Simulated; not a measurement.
# Zn3InGaO6: Hf on a Ga site, part 2 of 4

Aim: put Hf on a Ga site into a supercell of Zn3InGaO6 (R3m host), relax it, and see where its spin, its levels and any extra charge sit.

DFT PBE, scalar-relativistic, plane waves, PAW.

## 4. The neutral defect

input.yaml reads:

```yaml
crystal:
  lattice:
    - [-3.336978, -5.779815, 1.0e-06]
    - [3.336978, -5.779815, 1.0e-06]
    - [0.0, -1.926605, 14.041519]
  atoms:
    - { symbol: Zn, position: [0.86838492, 0.8698465328, 0.7851324361] }
    - { symbol: Zn, position: [0.8666346997, 0.3702972192, 0.7858634556] }
    - { symbol: Zn, position: [0.3694139101, 0.8675769372, 0.7858825642] }
    - { symbol: Zn, position: [0.3690565324, 0.3707656513, 0.785962464] }
    - { symbol: Zn, position: [0.6295815588, 0.6299571231, 0.2213068025] }
    - { symbol: Zn, position: [0.6230142704, 0.1342452388, 0.2182437523] }
    - { symbol: Zn, position: [0.1333733054, 0.6229975171, 0.2182547325] }
    - { symbol: Zn, position: [0.1343639356, 0.1336503379, 0.2180031536] }
    - { symbol: Zn, position: [0.5666541604, 0.5670535056, 0.5985452701] }
    - { symbol: Zn, position: [0.5583786592, 0.070619465, 0.603132778] }
    - { symbol: Zn, position: [0.0695052353, 0.5586616378, 0.6030321855] }
    - { symbol: Zn, position: [0.0708101566, 0.0701576682, 0.6030014669] }
    - { symbol: In, position: [0.9988188916, 1.0001659636, 0.0023886605] }
    - { symbol: In, position: [0.9984593359, 0.5006518719, 0.0018588096] }
    - { symbol: In, position: [0.4993310771, 0.9997853529, 0.0018656079] }
    - { symbol: In, position: [0.499083084, 0.5004290272, 0.0025632338] }
    - { symbol: Hf, position: [0.9312550971, 0.9317890379, 0.411029519], spin: 0.2 }
    - { symbol: Ga, position: [0.9283180288, 0.4330989731, 0.4103385213] }
    - { symbol: Ga, position: [0.4333051113, 0.9285095621, 0.410346106] }
    - { symbol: Ga, position: [0.4326813504, 0.4336189623, 0.4103623942] }
    - { symbol: O, position: [0.5429782189, 0.5439236261, 0.7391886241] }
    - { symbol: O, position: [0.5412585457, 0.0441489096, 0.7421174181] }
    - { symbol: O, position: [0.0425230584, 0.5428740011, 0.74198605] }
    - { symbol: O, position: [0.042890604, 0.0438014603, 0.7420034047] }
    - { symbol: O, position: [0.9556721187, 0.956763002, 0.2633560021], spin: 0.2 }
    - { symbol: O, position: [0.9559534343, 0.4543128516, 0.2690455798] }
    - { symbol: O, position: [0.4547623408, 0.9562230757, 0.2688954551] }
    - { symbol: O, position: [0.4538106857, 0.455543487, 0.268923767] }
    - { symbol: O, position: [0.9061777283, 0.9074238573, 0.5594811475], spin: 0.2 }
    - { symbol: O, position: [0.9088867437, 0.4071214569, 0.5528177706] }
    - { symbol: O, position: [0.4075609519, 0.9091655264, 0.5529462863] }
    - { symbol: O, position: [0.4062770959, 0.4080164569, 0.5528478308] }
    - { symbol: O, position: [0.5978691188, 0.5982271325, 0.4115421426] }
    - { symbol: O, position: [0.5887704923, 0.1031149599, 0.41113619], spin: 0.2 }
    - { symbol: O, position: [0.1020351592, 0.5896099021, 0.4112027403], spin: 0.2 }
    - { symbol: O, position: [0.1028476582, 0.1023404428, 0.4113738942], spin: 0.2 }
    - { symbol: O, position: [0.6526050995, 0.6536089624, 0.0823285459] }
    - { symbol: O, position: [0.6516650724, 0.1540180524, 0.0808154831] }
    - { symbol: O, position: [0.1523622885, 0.653260981, 0.0808945401] }
    - { symbol: O, position: [0.1530584426, 0.1542239766, 0.0805671777] }
    - { symbol: O, position: [0.8451162407, 0.8464774549, 0.9254460194] }
    - { symbol: O, position: [0.844443415, 0.3464190971, 0.9258198904] }
    - { symbol: O, position: [0.3451991854, 0.8455768123, 0.9258518226] }
    - { symbol: O, position: [0.3452356317, 0.3468213598, 0.9256441541] }
magnetization:
  spin_polarized: true
basis:
  ecutwfc: 420
  fft_grid_basis: typed
kpoints:
  mp_grid: { grid: [2, 2, 1] }
hamiltonian:
  xc: pbe
  pseudopotentials: { kind: paw }
scf:
  occupations: { method: gaussian, width: 0.05 }
output:
  forces: true
  stress: false
  eigenvalues: true
  bader: true
  write_density: true
  volumetric_format: npy
  populations: true
```

On the command line:

```
dft run input.yaml --threads 4 --pin off --max-ram 10240MiB --backend cpu --events-out ev --progress --plain --runs-dir out
```

Log:

```text
Warning: RAYON_NUM_THREADS=4 ignored (pool sized by the plan → 4); use --threads N
[... 12 set-up lines as earlier in the session ...]
Crystal: 44 atoms, lattice volume = 541.641 Å³
Basis set: ecut = 420 eV, 10587 PW (Γ), exchange–correlation on 90×90×192 points (8 copies of the dense FFT grid, shifted against one another)
Bands: 248, of which v1, the nominal top of the filled ones, is band 203 counted from 1 (202 counted from 0)
[... 2 set-up lines as earlier in the session ...]
Magnetic group: BNS 1.1 (UNI 1), of the structure as read, at distance tolerance 8.2e-5 Å
k-points: 4
[... 11 set-up lines as earlier in the session ...]
Initial density: superposition of atomic densities (chi_scale 0.1, normalization cell, long waves kept (reshape's long-wave potential 0.92 eV rms))
Starting moments: Σ|m| = 1.2 μB on 6 of 44 sites
[... 2 set-up lines as earlier in the session ...]
SCF iter   1: F=—  HF=-102924.609823 eV  |F-HF|=—  |Δ(HF+E_count)|=         —  Δρ=5.12e-2 (↑5.12e-2 ↓4.83e-2)  dr2=5.29e1  dr2_m=1.64e-1  M=0.500 μB ∫|m|=0.529 μB  β_m=0.30  ethr=3.10e-3  ⟨swp⟩=6.0  Hψ=7141  notcnv=0  defer=1
Mixer restart at iter 1: flushing history
preconditioner: auto → Resta (q_TF=auto, 2.599 Å⁻¹)  ε∞=5.4  [insulator: Δε(μ)=0.111 eV  Ē_g=15.093 eV  σ=0.050 eV  W_gap=0.65  n_scr=160 (ndim 8)  ℏωp=31.8 eV  f_vac=0.003  D(μ)=7.79/eV (n_scr^D=36)  ε∞_Penn≈5.4]
spin=Collinear: Resta preconditioning applied to the charge; magnetization (m = ρ↑ − ρ↓) channel mixes plain (no charge-response kernel on spin).
SCF iter   2: F=—  HF=-102917.822036 eV  |F-HF|=—  |Δ(HF+E_count)|=    6.79e0  Δρ=2.84e-2 (↑2.80e-2 ↓2.84e-2)  dr2=1.72e1  dr2_m=9.68e-2  M=0.000 μB ∫|m|=0.085 μB  β_m=0.45  ethr=3.10e-3  ⟨swp⟩=3.0  Hψ=4014  notcnv=0  defer=296
SCF iter   3: F=—  HF=-102918.325254 eV  |F-HF|=—  |Δ(HF+E_count)|=   5.03e-1  Δρ=1.15e-2 (↑1.05e-2 ↓1.15e-2)  dr2=2.85e0  dr2_m=9.79e-3  M=0.000 μB ∫|m|=0.033 μB  β_m=0.54  ethr=3.10e-3  ⟨swp⟩=2.9  Hψ=4006  notcnv=0  defer=290
SCF iter   4: F=—  HF=-102919.938649 eV  |F-HF|=—  |Δ(HF+E_count)|=    1.61e0  Δρ=4.05e-3 (↑3.95e-3 ↓4.05e-3)  dr2=4.68e-1  dr2_m=5.11e-4  M=-0.000 μB ∫|m|=0.015 μB  β_m=0.66  ethr=7.04e-4  ⟨swp⟩=2.2  Hψ=3886  notcnv=0  defer=314
SCF iter   5: F=—  HF=-102920.129508 eV  |F-HF|=—  |Δ(HF+E_count)|=   1.91e-1  Δρ=2.20e-3 (↑2.20e-3 ↓2.19e-3)  dr2=1.08e-1  dr2_m=3.55e-5  M=0.000 μB ∫|m|=0.004 μB  β_m=0.76  ethr=1.16e-4  ⟨swp⟩=2.0  Hψ=3730  notcnv=0  defer=314
SCF iter   6: F=—  HF=-102920.145683 eV  |F-HF|=—  |Δ(HF+E_count)|=   1.62e-2  Δρ=9.81e-4 (↑9.81e-4 ↓9.80e-4)  dr2=2.11e-2  dr2_m=5.11e-6  M=0.000 μB ∫|m|=0.001 μB  β_m=0.68  ethr=2.66e-5  ⟨swp⟩=2.0  Hψ=3654  notcnv=0  defer=314
SCF iter   7: F=—  HF=-102920.141019 eV  |F-HF|=—  |Δ(HF+E_count)|=   4.66e-3  Δρ=4.08e-4 (↑4.02e-4 ↓4.08e-4)  dr2=3.31e-3  dr2_m=1.86e-6  M=0.000 μB ∫|m|=0.001 μB  β_m=0.73  ethr=5.20e-6  ⟨swp⟩=2.0  Hψ=3832  notcnv=0  defer=314
SCF iter   8: F=—  HF=-102920.145024 eV  |F-HF|=—  |Δ(HF+E_count)|=   4.00e-3  Δρ=2.01e-4 (↑1.93e-4 ↓2.01e-4)  dr2=8.17e-4  dr2_m=6.65e-7  M=0.000 μB ∫|m|=0.000 μB  β_m=0.76  ethr=8.17e-7  ⟨swp⟩=2.0  Hψ=3604  notcnv=0  defer=314
SCF iter   9: F=—  HF=-102920.145667 eV  |F-HF|=—  |Δ(HF+E_count)|=   6.43e-4  Δρ=8.24e-5 (↑8.24e-5 ↓8.12e-5)  dr2=1.22e-4  dr2_m=1.29e-7  M=-0.000 μB ∫|m|=0.000 μB  β_m=0.71  ethr=2.02e-7  ⟨swp⟩=2.0  Hψ=3604  notcnv=0  defer=316
SCF iter  10: F=—  HF=-102920.145692 eV  |F-HF|=—  |Δ(HF+E_count)|=   2.47e-5  Δρ=4.88e-5 (↑4.88e-5 ↓4.73e-5)  dr2=3.08e-5  dr2_m=3.88e-8  M=-0.000 μB ∫|m|=0.000 μB  β_m=0.77  ethr=3.01e-8  ⟨swp⟩=2.0  Hψ=3604  notcnv=0  defer=316
SCF iter  11: F=—  HF=-102920.146100 eV  |F-HF|=—  |Δ(HF+E_count)|=   4.08e-4  Δρ=1.78e-5 (↑1.76e-5 ↓1.78e-5)  dr2=6.45e-6  dr2_m=2.78e-9  M=-0.000 μB ∫|m|=0.000 μB  β_m=0.81  ethr=7.61e-9  ⟨swp⟩=2.0  Hψ=3604  notcnv=0  defer=318
SCF iter  12: F=—  HF=-102920.146106 eV  |F-HF|=—  |Δ(HF+E_count)|=   5.52e-6  Δρ=9.03e-6 (↑9.03e-6 ↓8.96e-6)  dr2=1.19e-6  dr2_m=6.28e-11  M=-0.000 μB ∫|m|=0.000 μB  β_m=0.69  ethr=1.59e-9  ⟨swp⟩=2.0  Hψ=3572  notcnv=0  defer=318
SCF iter  13: F=—  HF=-102920.146106 eV  |F-HF|=—  |Δ(HF+E_count)|=   1.98e-7  Δρ=2.92e-6 (↑2.92e-6 ↓2.90e-6)  dr2=1.66e-7  dr2_m=4.91e-11  M=0.000 μB ∫|m|=0.000 μB  β_m=0.68  ethr=2.94e-10  ⟨swp⟩=3.0  Hψ=3644  notcnv=0  defer=318
SCF iter  14: F=—  HF=-102920.146106 eV  |F-HF|=—  |Δ(HF+E_count)|=   1.50e-7  Δρ=1.38e-6 (↑1.38e-6 ↓1.38e-6)  dr2=3.90e-8  dr2_m=2.43e-12  M=0.000 μB ∫|m|=0.000 μB  β_m=0.84  ethr=4.10e-11  ⟨swp⟩=2.0  Hψ=3604  notcnv=0  defer=318
SCF iter  15: F=-102920.146106 eV  HF=-102920.146106 eV  |F-HF|=9.60e-9  |Δ(HF+E_count)|=   4.37e-8  Δρ=9.00e-7 (↑9.00e-7 ↓8.96e-7)  dr2=1.61e-8  dr2_m=1.92e-13  M=-0.000 μB ∫|m|=0.000 μB  ethr=9.62e-12  ⟨swp⟩=10.1  Hψ=11035  notcnv=0
SCF 1 converged in 15 iterations: F = -102920.146106 eV  dr2 = 1.61e-8
WARN: the starting moments were not kept: the SCF closed with an absolute magnetisation of 6.6e-7 μB, where they sum to 1.2 μB in size (6 sites). That is at most 0.1 of that sum. Measured as dr2_m measures the in/out step, that magnetisation stands 2.5e-14 eV from none, at or under the dr2_threshold of 1.0e-7 eV: it is no larger than a step whose dr2_m would equal this threshold. The system may hold no moment; this SCF shows only that its start led to no more than that. To try another start: raise the starting moments (crystal.atoms[].spin, magnetization.per_species, magnetization.initial_magnetization, or on a non-collinear deck that types none of these the spinor_matrix: blocks that start its atoms; where the total moment is fixed, keep their sum and leave initial_magnetization as it is; typed ones take the place of any that the run laid by itself, positive ones on a crystal's lanthanoids without a Hubbard term where scf.initial_density.shell_occupations: [] is typed) or, if the notice of its spin-set hold's release reads "site moments contracting" or "site moments show no strong build", lengthen the hold (scf.mixing.spin_hold: { on: { confirm: 4 } }). Each may lead to a state that holds a moment. A second SCF, from the converged charge density, with the starting moments and any scf.initial_density.shell_occupations laid on it anew, would have followed, and was not run: the deck does not ask for one (magnetization.retry_lost_moments is false, the default). To let it run, set magnetization.retry_lost_moments: true and run the deck again, where that key's refused combinations let it; where memory then withholds it, that run's warning says so.
SCF converged after 15 iterations
Magnetization: -0.0000 μB (202.5000 up, 202.5000 down)
Absolute magnetization: 0.0000 μB (∫|ρ↑−ρ↓|, with the PAW one-centre terms)
Spin contamination: 0.0000 ħ² per cell (⟨S²⟩ above its minimum at these occupations)
Per-site moments (μB) at R_I (Å): [(1.7867985306111746e-10, 0.8127140911989593), (3.6646419753776925e-10, 0.8106498840405089), (3.483948590270627e-10, 0.8107260586628696), (3.8751081188787863e-10, 0.8090591268301643), (-1.3675282876625912e-10, 0.8049805312441989), (-4.0464974022271184e-10, 0.796120112058498), (-2.494396881977207e-10, 0.7958018485682121), (-4.603366741850598e-10, 0.7962036288587665), (1.1300853645645865e-9, 0.8146244573096685), (5.89344620221618e-10, 0.805145951762174), (6.647306524401493e-10, 0.8050303017227098), (7.08372283163398e-10, 0.8053422916077315), (-6.881569806452275e-10, 0.9104269171411365), (-7.821955458485196e-10, 0.9091508691001658), (-6.0011708660381e-10, 0.9090837304824381), (-4.1645639316682497e-10, 0.9084809894218845), (-1.6878344770438317e-9, 0.8157466529897321), (1.2685246713982526e-10, 0.7874004314725114), (9.420089892287182e-11, 0.7870063257415989), (1.0671497347632847e-10, 0.7872584357588662), (2.7891542223669045e-10, 0.8146244573096685), (4.1771580133519845e-9, 0.805145951762174), (4.2631321653898035e-9, 0.8050303017227098), (5.5424419292163265e-9, 0.8053422916077315), (-5.3238655432366866e-8, 0.8520924995094636), (2.2415878381847867e-8, 0.8184449720309519), (2.2317994747632463e-8, 0.8193594756913745), (2.1834857474492886e-8, 0.8192892456664037), (-3.097988978677917e-8, 0.8503268459028678), (1.4356548891049323e-8, 0.8253219827215913), (1.4360336342300072e-8, 0.8260258314683182), (1.4148680656219149e-8, 0.8253644963505016), (-1.9606787175254027e-9, 0.7870063257415989), (-1.1056178064071487e-8, 0.7880278048673135), (-1.0947448002628921e-8, 0.7883796076523537), (-1.4588663805714506e-8, 0.7878596969539641), (4.834280283087618e-10, 0.8049805312441989), (4.978999282417145e-9, 0.796120112058498), (4.054187466501589e-9, 0.7958018485682121), (4.476001481091451e-9, 0.7962036288587665), (-7.785165305268355e-10, 0.8127140911989593), (-1.37014178432925e-9, 0.8106498840405089), (-1.1268210805856165e-9, 0.8107260586628696), (-4.803017642901769e-10, 0.8090591268301643)]
Free energy (F): -102920.146106 eV
Harris-Foulkes:  -102920.146106 eV  (|F-HF|=9.60e-9)
Internal energy: -102920.146099 eV  (E = F + TS)
E sigma→0 (E₀):  -102920.146103 eV
Entropy (-TS):   -0.000006 eV (-0.000 meV/atom)
Fermi energy:    10.771274 eV
--- Per-component energies (eV) ---
  E_band       = 107.082829
  E_kinetic    = 7521.091962
  E_local      = -46853.948226  (includes V_loc(G=0)·N_el)
  E_nonlocal   = 10129.396436
  E_hartree    = 19909.635591
  E_xc         = -4761.140613
  E_vxc        = -3692.681549  (∫ρ·V_xc dr)
  E_paw        = -55346.801023  (= ΣΔE_a)
  E_vpaw       = -6816.100609  (= ΣTr[D̂ρ^β])
  E_aug_tail   = 0.053104  (compensation charges beyond the density's cutoff)
  E_ewald      = -33518.433330
  E_smearing   = -0.000006  (= −TS)
  E_closure    = -0.000000  (closes the sum)
  Σ components = -102920.146106   (vs F -102920.146106, Δ=0.00e0)
--- Forces (eV/Å), atoms counted from 1 ---
  atom   1  Zn    -0.00062532     0.00044078    -0.00781496
  atom   2  Zn    -0.00039108    -0.00061347    -0.00564919
  atom   3  Zn     0.00188755     0.00073460    -0.00480625
  atom   4  Zn    -0.00107504     0.00036406    -0.01232538
  atom   5  Zn    -0.00290832    -0.00081872     0.01766845
  atom   6  Zn     0.00989069     0.00347164     0.01986937
  atom   7  Zn     0.01333258    -0.00330585     0.02186489
  atom   8  Zn     0.00995492     0.00305462     0.02004349
  atom   9  Zn    -0.00252294    -0.00086020    -0.01021302
  atom  10  Zn     0.00578157     0.00553551    -0.01498475
  atom  11  Zn     0.01403478    -0.00112546    -0.01198185
  atom  12  Zn     0.00959793     0.02503032    -0.00881073
  atom  13  In    -0.00001060     0.00066322     0.00979789
  atom  14  In     0.00374812     0.00140975     0.00150093
  atom  15  In    -0.00497737     0.00250172    -0.00188786
  atom  16  In     0.00129172    -0.00490175     0.00575290
  atom  17  Hf     0.01874328     0.00197401    -0.00441399
  atom  18  Ga     0.00657541     0.00585028     0.01958086
  atom  19  Ga    -0.00314580     0.00554481     0.01640570
  atom  20  Ga     0.00086101    -0.00908732     0.01092506
  atom  21  O      0.00125130    -0.00082462     0.00584990
  atom  22  O     -0.00631173    -0.00289579     0.00539584
  atom  23  O     -0.00015877     0.00089418     0.01179021
  atom  24  O     -0.00055599    -0.00495919     0.01006496
  atom  25  O     -0.01275273     0.00198513    -0.00952379
  atom  26  O      0.00669868    -0.00222414    -0.02372421
  atom  27  O     -0.00011624     0.00103356    -0.00850775
  atom  28  O     -0.02173586    -0.00210302    -0.01364317
  atom  29  O     -0.01220728    -0.00614605    -0.00075489
  atom  30  O      0.00674440    -0.00842111     0.00780010
  atom  31  O      0.00062609    -0.00395115    -0.00305159
  atom  32  O     -0.02065503    -0.00387107     0.00693537
  atom  33  O     -0.00419282     0.00133345    -0.00578184
  atom  34  O     -0.01186092    -0.01154507     0.00026375
  atom  35  O     -0.00466557     0.00639114    -0.00279584
  atom  36  O      0.00673863     0.00031422    -0.00646836
  atom  37  O      0.00353941     0.00205548    -0.00497143
  atom  38  O     -0.00728883    -0.00438846    -0.01065182
  atom  39  O     -0.00204218    -0.00239228    -0.02070933
  atom  40  O     -0.00094291     0.00384655    -0.01203841
  atom  41  O      0.00097731     0.00167126     0.00464285
  atom  42  O      0.00082802    -0.00026791     0.00017427
  atom  43  O      0.00189409    -0.00348986    -0.00115438
  atom  44  O     -0.00385490     0.00209100     0.01031301
  max |Σ_I F_I| component: 2.50e-5 eV/Å
--- Band table (eV; the first three rows and the last of 8) ---
[... 4 lines left out ...]
--- Löwdin populations: 44 sites ---
  site symbol       q [e]    m [muB]
     0     Zn     10.5820    -0.0000
     1     Zn     10.5836    -0.0000
     2     Zn     10.5836    -0.0000
     3     Zn     10.5834    -0.0000
     4     Zn     10.5501    -0.0000
     5     Zn     10.5526     0.0000
     6     Zn     10.5527     0.0000
     7     Zn     10.5529     0.0000
     8     Zn     10.5708    -0.0000
     9     Zn     10.5773     0.0000
    10     Zn     10.5773     0.0000
    11     Zn     10.5774    -0.0000
    12     In     11.9273    -0.0000
    13     In     11.9330    -0.0000
    14     In     11.9331    -0.0000
    15     In     11.9345    -0.0000
    16     Hf     24.6588    -0.0000
    17     Ga     12.1273     0.0000
    18     Ga     12.1274     0.0000
    19     Ga     12.1274     0.0000
    20      O      7.2297     0.0000
    21      O      7.2318     0.0000
    22      O      7.2318     0.0000
    23      O      7.2318     0.0000
    24      O      7.0337    -0.0000
    25      O      7.0463     0.0000
    26      O      7.0470     0.0000
    27      O      7.0468     0.0000
    28      O      7.0494    -0.0000
    29      O      7.0582     0.0000
    30      O      7.0587     0.0000
    31      O      7.0581     0.0000
    32      O      6.6897    -0.0000
    33      O      6.6442    -0.0000
    34      O      6.6437    -0.0000
    35      O      6.6438    -0.0000
    36      O      6.8701     0.0000
    37      O      6.8724     0.0000
    38      O      6.8726     0.0000
    39      O      6.8723     0.0000
    40      O      6.8627    -0.0000
    41      O      6.8636    -0.0000
    42      O      6.8634    -0.0000
    43      O      6.8655    -0.0000
  spilling = 0.006174 (of n_electrons = 405.000000)
--- Bader charges: 44 sites ---
  site symbol  charge [e]  shift [e]    m [muB]
     0     Zn      1.2157     0.0100     0.0000
     1     Zn      1.2104     0.0100     0.0000
     2     Zn      1.2104     0.0100     0.0000
     3     Zn      1.2102     0.0101     0.0000
     4     Zn      1.2266     0.0095     0.0000
     5     Zn      1.2248     0.0100     0.0000
     6     Zn      1.2246     0.0100     0.0000
     7     Zn      1.2248     0.0100     0.0000
     8     Zn      1.2172     0.0094     0.0000
     9     Zn      1.2114     0.0099     0.0000
    10     Zn      1.2114     0.0099     0.0000
    11     Zn      1.2116     0.0099     0.0000
    12     In      1.8082     0.0000     0.0000
    13     In      1.8049     0.0001     0.0000
    14     In      1.8047     0.0000     0.0000
    15     In      1.8047     0.0001     0.0000
    16     Hf      2.5362     0.0078     0.0000
    17     Ga      1.8297     0.0116     0.0000
    18     Ga      1.8297     0.0116     0.0000
    19     Ga      1.8295     0.0116     0.0000
    20      O     -1.2169     0.0100     0.0000
    21      O     -1.2170     0.0105     0.0000
    22      O     -1.2170     0.0105     0.0000
    23      O     -1.2169     0.0105     0.0000
    24      O     -1.2834     0.0063     0.0000
    25      O     -1.2358     0.0084     0.0000
    26      O     -1.2358     0.0085     0.0000
    27      O     -1.2359     0.0084     0.0000
    28      O     -1.2861     0.0063     0.0000
    29      O     -1.2349     0.0086     0.0000
    30      O     -1.2350     0.0086     0.0000
    31      O     -1.2349     0.0086     0.0000
    32      O     -1.2851     0.0079     0.0000
    33      O     -1.2951     0.0070     0.0000
    34      O     -1.2949     0.0070     0.0000
    35      O     -1.2949     0.0070     0.0000
    36      O     -1.2305     0.0033     0.0000
    37      O     -1.2300     0.0038     0.0000
    38      O     -1.2301     0.0038     0.0000
    39      O     -1.2299     0.0038     0.0000
    40      O     -1.2260     0.0032     0.0000
    41      O     -1.2266     0.0032     0.0000
    42      O     -1.2265     0.0032     0.0000
    43      O     -1.2276     0.0033     0.0000
  estimated error of the sums over rays = 5.5e-4 e
```

Run time: 4.8 min. Hardware: 4 threads of Arm Neoverse N1, shared host; peak memory 3 GiB.

Density of the defect cell less that of the perfect one in a lattice plane of the grid's cell (edges 6.67 and 6.67 Å, at 0.410 of the third edge), which holds Hf and Ga and O.

Ten even steps from ' ' (-5.21 e/Å³) to '@' (8.50 e/Å³):
```
%%++----------------::----------------==##%%  ==
@@##==--------------==++==------------==++@@++::
@@**==--------------======--------------==++##%%
++====--------------------------------------==++
------------------------------------------------
------------------------------------------------
------------------------------------------------
------------------------------------------------
----======--------------------------------------
------====--------======----------------======--
--------------------==++==--------------==++==::
::------------------::--==----------------====::
------------------------------------------------
------------------------------------------------
------------------------------------------------
----==------------------====--------------------
----======--------------====--------------------
------====--------------====----------======----
--------------------------------------==++**++==
====----------------------------------++%%@@@@%%
```
Columns run along the first of these edges and rows up along the second, over one cell in 24 and 20 even steps from the bottom left corner. Atoms in the plane (fractional): Hf at (0.93, 0.93), Ga at (0.93, 0.43), Ga at (0.43, 0.93), Ga at (0.43, 0.43), O at (0.60, 0.60), O at (0.59, 0.10), O at (0.10, 0.59), O at (0.10, 0.10).

(Part 2 of 4 ends here.)
